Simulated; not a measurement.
# CdIn: a line through a two-coordinate scan

Aim: follow the energy of CdIn (P-6m2, No. 187; 2 atoms in the cell) along one coordinate, lattice constant a (and b), with the other held at lattice constant c = 5.494 Å.

Method: DFT PBEsol, scalar-relativistic, plane waves, PAW.

**1. Starting point**

Symmetry: P-6m2, No. 187, hexagonal system. Conventional cell: a = 3.217 Å, b = 3.217 Å, c = 5.283 Å, α = 90.00°, β = 90.00°, γ = 120.00°. Around Cd (site symmetry -6m2) lie 6 Cd at 3.22 Å and 6 In at 3.23 Å. Around In (site symmetry -6m2) lie 6 In at 3.22 Å and 6 Cd at 3.23 Å.

Coordinates:

```xyz
2
Lattice="3.2173 0.0000 0.0000 -1.6087 2.7863 0.0000 0.0000 0.0000 5.2826" Properties=species:S:1:pos:R:3 pbc="T T T"
Cd    0.0000    0.0000    2.6413
In    1.6087    0.9288    0.0000
```

It goes back to a database entry, which need not be the stable form.

It is the result of an earlier relaxation at this level (volume 23.68 Å³/atom; gap on the mesh: none (metal)).

**2. Plan of the line**

The energy is mapped over the lattice constants a and c of the conventional cell.

The axes are (1) lattice constant a (and b): 5 values from 3.057 to 3.378 Å; (2) lattice constant c: 5 values from 4.860 to 5.705 Å.

Nothing else is relaxed (symmetry fixes all fractional coordinates). Energies count from the relaxed crystal. Points are written as (first, second).

**3. Grid point (3.057 Å, 5.494 Å)**

File input.yaml:

```yaml
crystal:
  lattice:
    - [3.0565, 0.0, 0.0]
    - [-1.52825, 2.6470066467, 0.0]
    - [0.0, 0.0, 5.4939]
  atoms:
    - { symbol: Cd, position: [0.0, 0.0, 0.5] }
    - { symbol: In, position: [0.6666666667, 0.3333333333, 0.0] }
basis:
  ecutwfc: 420
kpoints:
  mp_grid: { grid: [18, 18, 8] }
hamiltonian:
  xc: pbesol
scf:
  occupations: { method: gaussian, width: 0.15 }
output:
  forces: true
  stress: true
  eigenvalues: true
```

Run with:

```
> dft run input.yaml --threads 1 --pin off --max-ram 2048MiB --backend cpu --events-out ev --progress --plain --runs-dir out
```

What it wrote, cut to the lines that bear on the results:

```text
Warning: RAYON_NUM_THREADS=1 ignored (pool sized by the plan → 1); use --threads N
[...]
Pseudopotentials: kind: paw
Pseudopotential: Cd, paw, valence charge 20, recommended cutoff 420 eV (normal), Cd.paw
Pseudopotential: In, paw, valence charge 13, recommended cutoff 420 eV (normal), In.paw
Functional definition: PBEsol
[...]
Crystal: 2 atoms, lattice volume = 44.449 Å³
Basis set: ecut = 420 eV, 859 PW (Γ), exchange–correlation on 48×48×80 points (8 copies of the dense FFT grid, shifted against one another)
Bands: 21, of which v1, the nominal top of the filled ones, is band 17 counted from 1 (16 counted from 0)
Symmetry: 12 space group operations
Space group: P-6m2 (ITA 187), of the structure as read, at distance tolerance 3.5e-5 Å
k-points: 185 of 2592 (time reversal used)
[...]
SCF iter   1: F=—  HF=-13709.330643 eV  |F-HF|=—  |Δ(HF+E_count)|=         —  Δρ=5.20e-3  dr2=1.15e-2  ethr=1.77e-3  ⟨swp⟩=5.3  Hψ=15862  notcnv=0
[...]
SCF iter   6: F=-13709.326978 eV  HF=-13709.326978 eV  |F-HF|=5.06e-8  |Δ(HF+E_count)|=   2.40e-7  Δρ=1.18e-5  dr2=7.58e-8  ethr=3.03e-10  ⟨swp⟩=4.7  Hψ=15268  notcnv=0
[...]
SCF converged after 6 iterations
Free energy (F): -13709.326978 eV
[...]
E sigma→0 (E₀):  -13709.322776 eV
Entropy (-TS):   -0.008403 eV (-4.202 meV/atom)
Fermi energy:    13.332516 eV
[...]
--- Forces (eV/Å), atoms counted from 1 ---
  atom   1  Cd    -0.00000000    -0.00000000     0.00000000
  atom   2  In    -0.00000000    -0.00000000     0.00000000
[...]
--- Stress (GPa, compression-positive) ---
        4.210886       0.000000       0.000000
        0.000000       4.210886       0.000000
        0.000000       0.000000       2.595068
  P = ⅓ Tr σ = 3.6723 GPa (36.723 kbar)
--- Band table (eV; the first three rows and the last of 185) ---
  k-point 0: bands = ["-89.5703", "-50.6573", "-50.6298", "-50.6298", "-1.6598", "-1.5046", "-1.5046", "-1.1489", "-1.1489", "3.2834", "3.8085", "4.2451", "4.2451", "4.7696", "4.7696", "9.4088", "9.5940", "23.6364", "25.1667", "25.1667", "25.7459"]
[...]
```

It took 13 s on 1 thread of Arm Neoverse V2, shared host; peak memory 0.45 GiB.

On the map this point reads 23 meV/atom.

**4. Point (3.137 Å, 5.494 Å)**

Edit input.yaml of step 3 so:

```diff
@@ -2,4 +2,4 @@
   lattice:
-    - [3.0565, 0.0, 0.0]
-    - [-1.52825, 2.6470066467, 0.0]
+    - [3.1369, 0.0, 0.0]
+    - [-1.56845, 2.7166350891, 0.0]
     - [0.0, 0.0, 5.4939]
```

Run with:

```
> dft run input.yaml --threads 1 --pin off --max-ram 2048MiB --backend cpu --events-out ev --progress --plain --runs-dir out
```

What it wrote, cut to the lines that bear on the results:

```text
Warning: RAYON_NUM_THREADS=1 ignored (pool sized by the plan → 1); use --threads N
[...]
Pseudopotentials: kind: paw
Pseudopotential: Cd, paw, valence charge 20, recommended cutoff 420 eV (normal), Cd.paw
Pseudopotential: In, paw, valence charge 13, recommended cutoff 420 eV (normal), In.paw
Functional definition: PBEsol
[...]
Crystal: 2 atoms, lattice volume = 46.818 Å³
Basis set: ecut = 420 eV, 895 PW (Γ), exchange–correlation on 48×48×80 points (8 copies of the dense FFT grid, shifted against one another)
Bands: 21, of which v1, the nominal top of the filled ones, is band 17 counted from 1 (16 counted from 0)
Symmetry: 12 space group operations
Space group: P-6m2 (ITA 187), of the structure as read, at distance tolerance 3.6e-5 Å
k-points: 185 of 2592 (time reversal used)
[...]
SCF iter   1: F=—  HF=-13709.366937 eV  |F-HF|=—  |Δ(HF+E_count)|=         —  Δρ=4.94e-3  dr2=1.08e-2  ethr=1.77e-3  ⟨swp⟩=5.5  Hψ=15879  notcnv=0
[...]
SCF iter   7: F=-13709.363481 eV  HF=-13709.363481 eV  |F-HF|=8.09e-10  |Δ(HF+E_count)|=   2.07e-8  Δρ=2.36e-6  dr2=2.85e-9  ethr=3.03e-10  ⟨swp⟩=5.4  Hψ=13321  notcnv=0
[...]
SCF converged after 7 iterations
Free energy (F): -13709.363481 eV
[...]
E sigma→0 (E₀):  -13709.358994 eV
Entropy (-TS):   -0.008974 eV (-4.487 meV/atom)
Fermi energy:    12.418979 eV
[...]
--- Forces (eV/Å), atoms counted from 1 ---
  atom   1  Cd     0.00000000    -0.00000000     0.00000000
  atom   2  In    -0.00000000    -0.00000000     0.00000000
[...]
--- Stress (GPa, compression-positive) ---
        0.948260       0.000000       0.000000
        0.000000       0.948260       0.000000
        0.000000       0.000000      -0.093543
  P = ⅓ Tr σ = 0.6010 GPa (6.010 kbar)
--- Band table (eV; the first three rows and the last of 185) ---
  k-point 0: bands = ["-90.3543", "-51.4429", "-51.4192", "-51.4192", "-2.4014", "-2.2787", "-2.2787", "-1.9909", "-1.9909", "2.7655", "3.1798", "3.5005", "3.5005", "3.9386", "3.9386", "8.8139", "9.0506", "23.1363", "23.4123", "23.4123", "24.5700"]
[...]
```

Wall time 13 s (1 thread of Arm Neoverse V2, shared host); peak memory 0.45 GiB.

Energy on the map's scale: 4.5 meV/atom.

**5. Grid point (3.217 Å, 5.494 Å)**

Edit input.yaml of step 4 so:

```diff
@@ -2,4 +2,4 @@
   lattice:
-    - [3.1369, 0.0, 0.0]
-    - [-1.56845, 2.7166350891, 0.0]
+    - [3.2173192956, 0.0, 0.0]
+    - [-1.6086596478, 2.786280242, 0.0]
     - [0.0, 0.0, 5.4939]
```

Run with:

```
> dft run input.yaml --threads 1 --pin off --max-ram 2048MiB --backend cpu --events-out ev --progress --plain --runs-dir out
```

What it wrote, cut to the lines that bear on the results:

```text
Warning: RAYON_NUM_THREADS=1 ignored (pool sized by the plan → 1); use --threads N
[...]
Pseudopotentials: kind: paw
Pseudopotential: Cd, paw, valence charge 20, recommended cutoff 420 eV (normal), Cd.paw
Pseudopotential: In, paw, valence charge 13, recommended cutoff 420 eV (normal), In.paw
Functional definition: PBEsol
[...]
Crystal: 2 atoms, lattice volume = 49.249 Å³
Basis set: ecut = 420 eV, 979 PW (Γ), exchange–correlation on 48×48×80 points (8 copies of the dense FFT grid, shifted against one another)
Bands: 21, of which v1, the nominal top of the filled ones, is band 17 counted from 1 (16 counted from 0)
Symmetry: 12 space group operations
Space group: P-6m2 (ITA 187), of the structure as read, at distance tolerance 3.7e-5 Å
k-points: 185 of 2592 (time reversal used)
[...]
SCF iter   1: F=—  HF=-13709.362841 eV  |F-HF|=—  |Δ(HF+E_count)|=         —  Δρ=4.67e-3  dr2=1.00e-2  ethr=1.77e-3  ⟨swp⟩=5.5  Hψ=15985  notcnv=0
[...]
SCF iter   6: F=-13709.359530 eV  HF=-13709.359530 eV  |F-HF|=6.15e-8  |Δ(HF+E_count)|=   1.07e-7  Δρ=1.06e-5  dr2=9.89e-8  ethr=3.03e-10  ⟨swp⟩=4.9  Hψ=15203  notcnv=0
[...]
SCF converged after 6 iterations
Free energy (F): -13709.359530 eV
[...]
E sigma→0 (E₀):  -13709.355569 eV
Entropy (-TS):   -0.007921 eV (-3.961 meV/atom)
Fermi energy:    11.580575 eV
[...]
--- Forces (eV/Å), atoms counted from 1 ---
  atom   1  Cd    -0.00000000     0.00000000     0.00000000
  atom   2  In    -0.00000000     0.00000000     0.00000000
[...]
--- Stress (GPa, compression-positive) ---
       -1.363160       0.000000       0.000000
        0.000000      -1.363160       0.000000
        0.000000       0.000000      -2.242978
  P = ⅓ Tr σ = -1.6564 GPa (-16.564 kbar)
--- Band table (eV; the first three rows and the last of 185) ---
  k-point 0: bands = ["-91.0848", "-52.1743", "-52.1538", "-52.1538", "-3.1089", "-3.0110", "-3.0110", "-2.7785", "-2.7785", "2.2577", "2.6113", "2.8029", "2.8029", "3.1691", "3.1691", "8.2712", "8.5498", "21.7947", "21.7947", "22.6644", "23.4496"]
[...]
```

Run time: 13 s. Hardware: 1 thread of Arm Neoverse V2, shared host; peak memory 0.46 GiB.

Energy on the map's scale: 6 meV/atom.

**6. Grid point (3.298 Å, 5.494 Å)**

Edit input.yaml of step 5 so:

```diff
@@ -2,4 +2,4 @@
   lattice:
-    - [3.2173192956, 0.0, 0.0]
-    - [-1.6086596478, 2.786280242, 0.0]
+    - [3.2978, 0.0, 0.0]
+    - [-1.6489, 2.8559785766, 0.0]
     - [0.0, 0.0, 5.4939]
```

Run with:

```
> dft run input.yaml --threads 1 --pin off --max-ram 2048MiB --backend cpu --events-out ev --progress --plain --runs-dir out
```

What it wrote, cut to the lines that bear on the results:

```text
Warning: RAYON_NUM_THREADS=1 ignored (pool sized by the plan → 1); use --threads N
[...]
Pseudopotentials: kind: paw
Pseudopotential: Cd, paw, valence charge 20, recommended cutoff 420 eV (normal), Cd.paw
Pseudopotential: In, paw, valence charge 13, recommended cutoff 420 eV (normal), In.paw
Functional definition: PBEsol
[...]
Crystal: 2 atoms, lattice volume = 51.744 Å³
Basis set: ecut = 420 eV, 1039 PW (Γ), exchange–correlation on 48×48×80 points (8 copies of the dense FFT grid, shifted against one another)
Bands: 21, of which v1, the nominal top of the filled ones, is band 17 counted from 1 (16 counted from 0)
Symmetry: 12 space group operations
Space group: P-6m2 (ITA 187), of the structure as read, at distance tolerance 3.7e-5 Å
k-points: 185 of 2592 (time reversal used)
[...]
SCF iter   1: F=—  HF=-13709.325865 eV  |F-HF|=—  |Δ(HF+E_count)|=         —  Δρ=4.37e-3  dr2=9.02e-3  ethr=1.77e-3  ⟨swp⟩=5.5  Hψ=16058  notcnv=0
[...]
SCF iter   6: F=-13709.322822 eV  HF=-13709.322822 eV  |F-HF|=1.29e-8  |Δ(HF+E_count)|=   8.22e-8  Δρ=9.10e-6  dr2=4.76e-8  ethr=3.03e-10  ⟨swp⟩=6.5  Hψ=15474  notcnv=0
[...]
SCF converged after 6 iterations
Free energy (F): -13709.322822 eV
[...]
E sigma→0 (E₀):  -13709.318793 eV
Entropy (-TS):   -0.008058 eV (-4.029 meV/atom)
Fermi energy:    10.801186 eV
[...]
--- Forces (eV/Å), atoms counted from 1 ---
  atom   1  Cd     0.00000000     0.00000000    -0.00000000
  atom   2  In    -0.00000000     0.00000000    -0.00000000
[...]
--- Stress (GPa, compression-positive) ---
       -3.243705       0.000000       0.000000
       -0.000000      -3.243705       0.000000
        0.000000       0.000000      -3.329929
  P = ⅓ Tr σ = -3.2724 GPa (-32.724 kbar)
--- Band table (eV; the first three rows and the last of 185) ---
  k-point 0: bands = ["-91.7630", "-52.8518", "-52.8360", "-52.8360", "-3.7854", "-3.7094", "-3.7094", "-3.5196", "-3.5196", "1.7433", "2.1169", "2.1514", "2.1514", "2.4590", "2.4590", "7.7736", "8.0881", "20.3004", "20.3004", "22.2082", "22.3795"]
[...]
```

Wall time 13 s (1 thread of Arm Neoverse V2, shared host); peak memory 0.47 GiB.

Energy on the map's scale: 25 meV/atom.

**7. The run at (3.378 Å, 5.494 Å)**

Edit input.yaml of step 6 so:

```diff
@@ -2,4 +2,4 @@
   lattice:
-    - [3.2978, 0.0, 0.0]
-    - [-1.6489, 2.8559785766, 0.0]
+    - [3.3782, 0.0, 0.0]
+    - [-1.6891, 2.9256070191, 0.0]
     - [0.0, 0.0, 5.4939]
```

Run with:

```
> dft run input.yaml --threads 1 --pin off --max-ram 2048MiB --backend cpu --events-out ev --progress --plain --runs-dir out
```

What it wrote, cut to the lines that bear on the results:

```text
Warning: RAYON_NUM_THREADS=1 ignored (pool sized by the plan → 1); use --threads N
[...]
Pseudopotentials: kind: paw
Pseudopotential: Cd, paw, valence charge 20, recommended cutoff 420 eV (normal), Cd.paw
Pseudopotential: In, paw, valence charge 13, recommended cutoff 420 eV (normal), In.paw
Functional definition: PBEsol
[...]
Crystal: 2 atoms, lattice volume = 54.298 Å³
Basis set: ecut = 420 eV, 1087 PW (Γ), exchange–correlation on 48×48×80 points (8 copies of the dense FFT grid, shifted against one another)
Bands: 21, of which v1, the nominal top of the filled ones, is band 17 counted from 1 (16 counted from 0)
Symmetry: 12 space group operations
Space group: P-6m2 (ITA 187), of the structure as read, at distance tolerance 3.8e-5 Å
k-points: 185 of 2592 (time reversal used)
[...]
SCF iter   1: F=—  HF=-13709.263723 eV  |F-HF|=—  |Δ(HF+E_count)|=         —  Δρ=4.09e-3  dr2=8.13e-3  ethr=1.77e-3  ⟨swp⟩=5.5  Hψ=16107  notcnv=0
[...]
SCF iter   6: F=-13709.260986 eV  HF=-13709.260986 eV  |F-HF|=1.02e-8  |Δ(HF+E_count)|=   9.60e-8  Δρ=8.16e-6  dr2=4.21e-8  ethr=3.03e-10  ⟨swp⟩=6.4  Hψ=14815  notcnv=0
[...]
SCF converged after 6 iterations
Free energy (F): -13709.260986 eV
[...]
E sigma→0 (E₀):  -13709.256225 eV
Entropy (-TS):   -0.009524 eV (-4.762 meV/atom)
Fermi energy:    10.103510 eV
[...]
--- Forces (eV/Å), atoms counted from 1 ---
  atom   1  Cd     0.00000000    -0.00000000     0.00000000
  atom   2  In     0.00000000    -0.00000000     0.00000000
[...]
--- Stress (GPa, compression-positive) ---
       -4.414348       0.000000       0.000000
        0.000000      -4.414348       0.000000
        0.000000       0.000000      -4.281596
  P = ⅓ Tr σ = -4.3701 GPa (-43.701 kbar)
--- Band table (eV; the first three rows and the last of 185) ---
  k-point 0: bands = ["-92.3964", "-53.4844", "-53.4727", "-53.4727", "-4.4248", "-4.3658", "-4.3658", "-4.2107", "-4.2107", "1.2254", "1.5404", "1.5404", "1.6865", "1.7990", "1.7990", "7.3155", "7.6616", "18.9242", "18.9242", "21.2749", "21.2749"]
[...]
```

It took 13 s on 1 thread of Arm Neoverse V2, shared host; peak memory 0.47 GiB.

Energy on the map's scale: 56 meV/atom.

**8. What came out**

```
lattice constant a (and b) (Å)  step  energy (meV/atom)  slope (meV/atom per Å)  pressure (GPa)
                         3.057     3                 23                    −382             3.7
                         3.137     4                4.5                     −88             0.6
                         3.217     5                  6                     130            −1.7
                         3.298     6                 25                     318            −3.3
                         3.378     7                 56                     443            −4.4
```

Energies count from the relaxed crystal. Slopes come from the forces and the stress, not from differences of energies.

Along the line the energy is lowest at 3.137 Å, 4.5 meV/atom from the zero. Energies and slopes round the minimum, fitted together, put the minimum at 3.1675 Å, with a curvature of about 2700 meV/atom per Å². The highest point, at 3.378 Å, lies 51 meV/atom above the lowest. This is one cut through a surface in two coordinates; the map's lowest point lies off it.
